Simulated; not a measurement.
# LaCuSeO: a single point and what it writes

Aim: for LaCuSeO, a database structure at a slightly changed volume, find whether it is a metal or has a gap, how the charge is shared and how far the cell is from equilibrium. The atoms and the cell stay fixed.

Method: DFT, r2SCAN, with U = 5.63 eV and J = 0.99 eV on Cu d, no spin polarisation, plane waves, PAW.

**Measured values to compare with.**

From “Optimizing accuracy and efficacy in data-driven materials discovery for the solar production of hydrogen”, 2021, arxiv:2102.01154, for a bulk crystal of LaCuSeO: band gap 2.82 eV.

The results are compared with them further down.

**1. Geometry**

It takes space group P4/nmm (No. 129, tetragonal). The conventional cell has a = 4.082 Å, b = 4.082 Å, c = 8.830 Å, α = 90.00°, β = 90.00°, γ = 90.00°. Cu (site symmetry -4m2) has 4 Se at 2.53 Å and 4 Cu at 2.89 Å as nearest neighbours. La (site symmetry 4mm) has 4 O at 2.39 Å as nearest neighbours. Se (site symmetry 4mm) is surrounded by 4 Cu at 2.53 Å. O (site symmetry -4m2) has 4 La at 2.39 Å as nearest neighbours.

The coordinates stand in the input below.

It is a restart: the density comes from an earlier run on this cell.

**2. Self-consistent run**

input.yaml

```yaml
crystal:
  lattice:
    - [4.08214813, 0.0, 0.0]
    - [0.0, 4.08214813, 0.0]
    - [0.0, 0.0, 8.83000703]
  atoms:
    - { symbol: Cu, position: [0.25, 0.75, 0.5] }
    - { symbol: Cu, position: [0.75, 0.25, 0.5] }
    - { symbol: La, position: [0.25, 0.25, 0.1398] }
    - { symbol: La, position: [0.75, 0.75, 0.8602] }
    - { symbol: Se, position: [0.25, 0.25, 0.6698] }
    - { symbol: Se, position: [0.75, 0.75, 0.3302] }
    - { symbol: O, position: [0.25, 0.75, 0.0] }
    - { symbol: O, position: [0.75, 0.25, 0.0] }
  symmetry: { tolerance: 0.0003 }
kpoints:
  mp_grid: { grid: [6, 6, 3], shift: [0, 0, 0] }
  band_path:
    path:
      - [0.0, 0.0, 0.0]
      - [0.0, 0.5, 0.0]
      - [0.5, 0.5, 0.0]
      - [0.0, 0.0, 0.0]
      - [0.0, 0.0, 0.5]
      - [0.0, 0.5, 0.5]
      - [0.5, 0.5, 0.5]
      - [0.0, 0.0, 0.5]
      - [0.0, 0.5, 0.0]
      - [0.0, 0.5, 0.5]
      - [0.5, 0.5, 0.0]
    npoints: 6
magnetization:
  spin_polarized: false
scf:
  occupations: { method: gaussian, width: 0.0235 }
  lower_state_search: "off"
  max_iter: 200
hamiltonian:
  pseudopotentials: { kind: paw }
  xc: r2scan
  hubbard:
    projectors: all-electron-ortho-atomic
    sites: [{ species: Cu, l: d, u: 5.63, j: 0.99 }]
basis:
  ecutwfc: 500
  fft_grid_basis: typed
output:
  forces: true
  stress: true
  eigenvalues: true
  bader: true
  populations: true
  elf: true
  write_potential: true
  volumetric_format: npy
  dos:
    e_range: [-12, 8]
    de: 0.05
    projected: { site_lists: { Cu: [Cu], La: [La], O: [O], Se: [Se] } }
checkpoint:
  read: saved_state
```

Standard output (excerpt; [...] marks lines left out):

```text
Warning: RAYON_NUM_THREADS=1 ignored (pool sized by the plan → 1); use --threads N
Cu: projections on atomic orbitals take those of the free atom [Ne] 3s2 3p6 3d10 4s1, of charge +0.00 (hamiltonian.pseudopotentials.projection_atoms); the dataset's partial waves leave at most 2.0e-6 of an orbital's norm unspanned inside its sphere
La: projections on atomic orbitals take those of the free atom [Kr 4d10] 4f0 5s2 5p6 5d1 6s2, of charge +0.00 (hamiltonian.pseudopotentials.projection_atoms); the dataset's partial waves leave at most 1.9e-5 of an orbital's norm unspanned inside its sphere
Se: projections on atomic orbitals take those of the free atom [Ar] 3d10 4s2 4p4, of charge +0.00 (hamiltonian.pseudopotentials.projection_atoms); the dataset's partial waves leave at most 2.3e-6 of an orbital's norm unspanned inside its sphere
O: projections on atomic orbitals take those of the free atom [He] 2s2 2p4, of charge +0.00 (hamiltonian.pseudopotentials.projection_atoms); the dataset's partial waves leave at most 1.9e-8 of an orbital's norm unspanned inside its sphere
[...]
Pseudopotentials: kind: paw
Pseudopotential: Cu, paw, valence charge 19, recommended cutoff 500 eV (meta_gga), Cu.paw
Pseudopotential: La, paw, valence charge 11, recommended cutoff 500 eV (meta_gga), La.paw
Pseudopotential: Se, paw, valence charge 16, recommended cutoff 500 eV (meta_gga), Se.paw
[...]
  site 0 (l=d): U=5.6300  J=0.9900  Tr N=9.8995  E_int=228.878019  E_dc=228.647338  E_U=0.230681
  site 1 (l=d): U=5.6300  J=0.9900  Tr N=9.8995  E_int=228.878019  E_dc=228.647338  E_U=0.230681
--- Forces (eV/Å), atoms counted from 1 ---
  atom   1  Cu     0.00000000     0.00000000     0.00000000
  atom   2  Cu     0.00000000     0.00000000     0.00000000
  atom   3  La     0.00000000     0.00000000    -0.21464751
  atom   4  La     0.00000000     0.00000000     0.21464751
  atom   5  Se     0.00000000     0.00000000    -0.08112028
  atom   6  Se     0.00000000     0.00000000     0.08112028
  atom   7  O      0.00000000     0.00000000    -0.00000000
  atom   8  O      0.00000000     0.00000000     0.00000000
[...]
--- Stress (GPa, compression-positive) ---
       -1.006306       0.000000       0.000000
        0.000000      -1.006306       0.000000
        0.000000       0.000000      -0.122079
  P = ⅓ Tr σ = -0.7116 GPa (-7.116 kbar)
--- Band table (eV; the first three rows and the last of 20) ---
[...]
Occupation matrices written to <dir>
--- Löwdin populations: 8 sites ---
  site symbol       q [e]
     0     Cu     18.4738
     1     Cu     18.4738
     2     La     10.1524
     3     La     10.1524
     4     Se     16.6548
     5     Se     16.6548
     6      O      6.5528
     7      O      6.5528
  spilling = 0.003196 (of n_electrons = 104.000000)
--- Bader charges: 8 sites ---
  site symbol  charge [e]  shift [e]
     0     Cu      0.3246     0.0031
     1     Cu      0.3246     0.0031
     2     La      2.0515     0.0003
     3     La      2.0515     0.0003
     4     Se     -1.0303     0.0031
     5     Se     -1.0303     0.0031
     6      O     -1.3458     0.0003
     7      O     -1.3458     0.0003
  estimated error of the sums over rays = 2.9e-4 e
```

Run time: 1.9 min. Hardware: 1 thread of an Arm CPU, shared host; peak memory 1.2 GiB.

**3. Forces on the atoms, stress on the cell**

The largest forces, with each atom's nearest neighbour:

```
atom  force (eV/Å)  nearest  distance (Å)             direction
 La3         0.215       O7          2.39  (others are as near)
 La4         0.215       O7          2.39  (others are as near)
 Se5         0.081      Cu1          2.53  (others are as near)
 Se6         0.081      Cu1          2.53  (others are as near)
```

Diagonalising the stress gives -1.01, -1.01, -0.12 GPa, so P = -0.71 GPa (positive in compression).

**4. Bands along the path**

Levels near the valence-band top on the mesh at the path's corners (eV):

```
point  band 50  band 51  band 52  band 53  band 54  band 55
    Γ    -0.35     0.00     0.00     2.35     2.54     2.88
    X    -1.04    -0.82    -0.82     2.90     2.90     3.22
    M    -2.37    -2.06    -2.06     3.14     3.14     3.53
    Γ    -0.35     0.00     0.00     2.35     2.54     2.88
    Z    -0.95    -0.14    -0.14     2.46     2.83     2.98
    R    -0.94    -0.78    -0.78     2.94     2.94     3.27
    A    -2.28    -2.07    -2.07     3.36     3.36     3.65
    Z    -0.95    -0.14    -0.14     2.46     2.83     2.98
    X    -1.04    -0.82    -0.82     2.90     2.90     3.22
    R    -0.94    -0.78    -0.78     2.94     2.94     3.27
    M    -2.37    -2.06    -2.06     3.14     3.14     3.53
```

The same bands between the corners:

```
distance (1/Å)  band 52  band 53
          0.00     0.00     2.35
          0.26    -0.11     2.70
          0.51    -0.41     2.90
          0.77    -0.82     2.90
          1.03    -1.04     2.92
          1.28    -1.54     2.95
          1.54    -2.06     3.14
          1.90    -1.18     2.93
          2.26    -0.63     3.18
          2.63     0.00     2.35
          2.75    -0.03     2.37
          2.86    -0.10     2.43
          2.98    -0.14     2.46
          3.24    -0.26     2.80
          3.50    -0.52     2.93
          3.75    -0.78     2.94
          4.01    -1.02     3.12
          4.27    -1.63     3.25
          4.52    -2.07     3.36
          4.89    -1.21     3.14
          5.25    -0.38     3.12
          5.61    -0.14     2.46
          5.89    -0.22     2.77
          6.18    -0.43     2.90
          6.46    -0.82     2.90
          6.58    -0.81     2.90
          6.70    -0.79     2.93
          6.81    -0.78     2.94
          7.10    -1.03     3.06
          7.38    -1.56     3.02
          7.66    -2.06     3.14
```

**5. States by energy**

States per cell by energy window, from dos.tsv and pdos.tsv (tetrahedra; eV from the Fermi level):

```
from    to  total   Cu d  La d  La f   O p  Se p
-7.0  -6.0   2.96   0.77  0.17  0.01  0.10  1.29
-6.0  -5.0   9.38   4.64  0.59  0.03  0.98  2.70
-5.0  -4.0  18.48  10.54  1.26  0.19  5.03  0.88
-4.0  -3.0   5.97   1.52  0.26  0.17  2.74  0.92
-3.0  -2.0   4.93   1.64  0.17  0.08  0.33  2.48
-2.0  -1.0   2.27   0.58  0.08  0.04  0.10  1.38
-1.0   0.0   0.00   0.00  0.00  0.00  0.00  0.00
 0.0   1.0   0.00   0.00  0.00  0.00  0.00  0.00
 1.0   2.0   3.62   0.05  1.36  1.08  0.08  0.13
```

On the mesh the valence top lies at -1.18 eV and the conduction bottom at 1.18 eV on this scale. The bands computed are complete only to about 2.7 eV above the Fermi level.

**6. How the electrons are shared**

Gathered by element (positive charge: electrons given up): Löwdin charges also hold the electrons that the projection spills.

```
element  atoms  Bader charge (e)  Bader volume (Å³)  Löwdin charge (e)
     Cu      2             +0.32               14.1              +0.53
     La      2             +2.05               19.5              +0.85
     Se      2             -1.03               26.8              -0.66
      O      2             -1.35               13.2              -0.55
```

The Löwdin projection spills 0.3 % of the electrons and depends on the orbitals chosen; where it disagrees with Bader's partition, neither is an observable.

Occupation eigenvalues of the Hubbard shells:

```
atom  shell  spin               eigenvalues
 Cu1      d  each  0.99 0.99 0.99 0.99 0.99
 Cu2      d  each  0.99 0.99 0.99 0.99 0.99
```

**7. Real-space fields**

Maps in the plane spanned by a and b at height 0.000 along c (axes of the input's cell), one cell: a runs left to right (12 points from zero), b bottom to top (12 points), 90° apart. These are the smooth PAW fields, not the true ones near the nuclei.

Valence density. Values in e/Å³, 12 rows by 12 columns:
```
0.17 0.40 0.94 1.35 0.94 0.40 0.17 0.12 0.16 0.18 0.16 0.12
0.28 0.94 3.33 5.29 3.33 0.94 0.28 0.16 0.19 0.23 0.19 0.16
0.35 1.35 5.29 7.60 5.29 1.35 0.35 0.18 0.23 0.28 0.23 0.18
0.28 0.94 3.33 5.29 3.33 0.94 0.28 0.16 0.19 0.23 0.19 0.16
0.17 0.40 0.94 1.35 0.94 0.40 0.17 0.12 0.16 0.18 0.16 0.12
0.12 0.17 0.28 0.35 0.28 0.17 0.12 0.17 0.28 0.35 0.28 0.17
0.17 0.12 0.16 0.18 0.16 0.12 0.17 0.40 0.94 1.35 0.94 0.40
0.28 0.16 0.19 0.23 0.19 0.16 0.28 0.94 3.33 5.29 3.33 0.94
0.35 0.18 0.23 0.28 0.23 0.18 0.35 1.35 5.29 7.60 5.29 1.35
0.28 0.16 0.19 0.23 0.19 0.16 0.28 0.94 3.33 5.29 3.33 0.94
0.17 0.12 0.16 0.18 0.16 0.12 0.17 0.40 0.94 1.35 0.94 0.40
0.12 0.17 0.28 0.35 0.28 0.17 0.12 0.17 0.28 0.35 0.28 0.17
```

ELF. Ten even steps from '0' (0.05) to '9' (0.82):
```
179997100000
399899301310
498289403530
399899301310
179997100000
013431013431
100000179997
301310399899
403530498289
301310399899
100000179997
013431013431
```

Atoms within 0.2 Å of the plane, in fractions of a and b: O at (0.25, 0.75), O at (0.75, 0.25).

Scans along the contacts give these minima of the density:

```
contact  length (Å)  minimum at (fraction)  density (e/Å³)   ELF
 La3–O7       2.385                   0.55           0.444  0.21
Cu1–Se5       2.533                   0.45           0.344  0.21
Cu1–Cu2       2.886                   0.50           0.152  0.14
```

```
fraction  La3–O7  Cu1–Se5  Cu1–Cu2
     0.2    1.62     7.88     4.76
     0.3    1.53     1.33    0.651
     0.4   0.923    0.385    0.209
     0.5   0.486     0.37    0.152
     0.6   0.524    0.585    0.209
     0.7     1.2     1.22    0.651
     0.8     3.4     5.67     4.76
```

(Smooth valence density in e/Å³ at fractions of each contact.)

**8. Outcome**

```
           quantity                                    value
      largest force                         0.215 eV/Å on La
           pressure                                 -0.7 GPa
gap (mesh and path)                          2.35 eV, direct
      Bader charges  Cu +0.32, La +2.05, Se -1.03, O -1.35 e
```

In words: It is gapped: 2.35 eV, direct at the points sampled; within 0.7 eV of the edges the states project mainly on Se p (63 %) and Cu d (24 %) below and La d (38 %) and La f (30 %) above. La loses most charge (+2.05 e on average) and O gains most (-1.35 e). The pressure of -0.7 GPa says the cell is too large. The atoms are not at rest: the largest force, 0.21 eV/Å, acts on La.

Measured gap of LaCuSeO: 2.82 eV (quoted in “Optimizing accuracy and efficacy in data-driven materials discovery for the solar production of hydrogen”, 2021, arxiv:2102.01154). This calculation gives 2.35 eV (-16.5 %). The calculation is for zero temperature, without spin-orbit coupling, at a pressure of -0.7 GPa, and reads a Kohn-Sham gap on the points sampled.
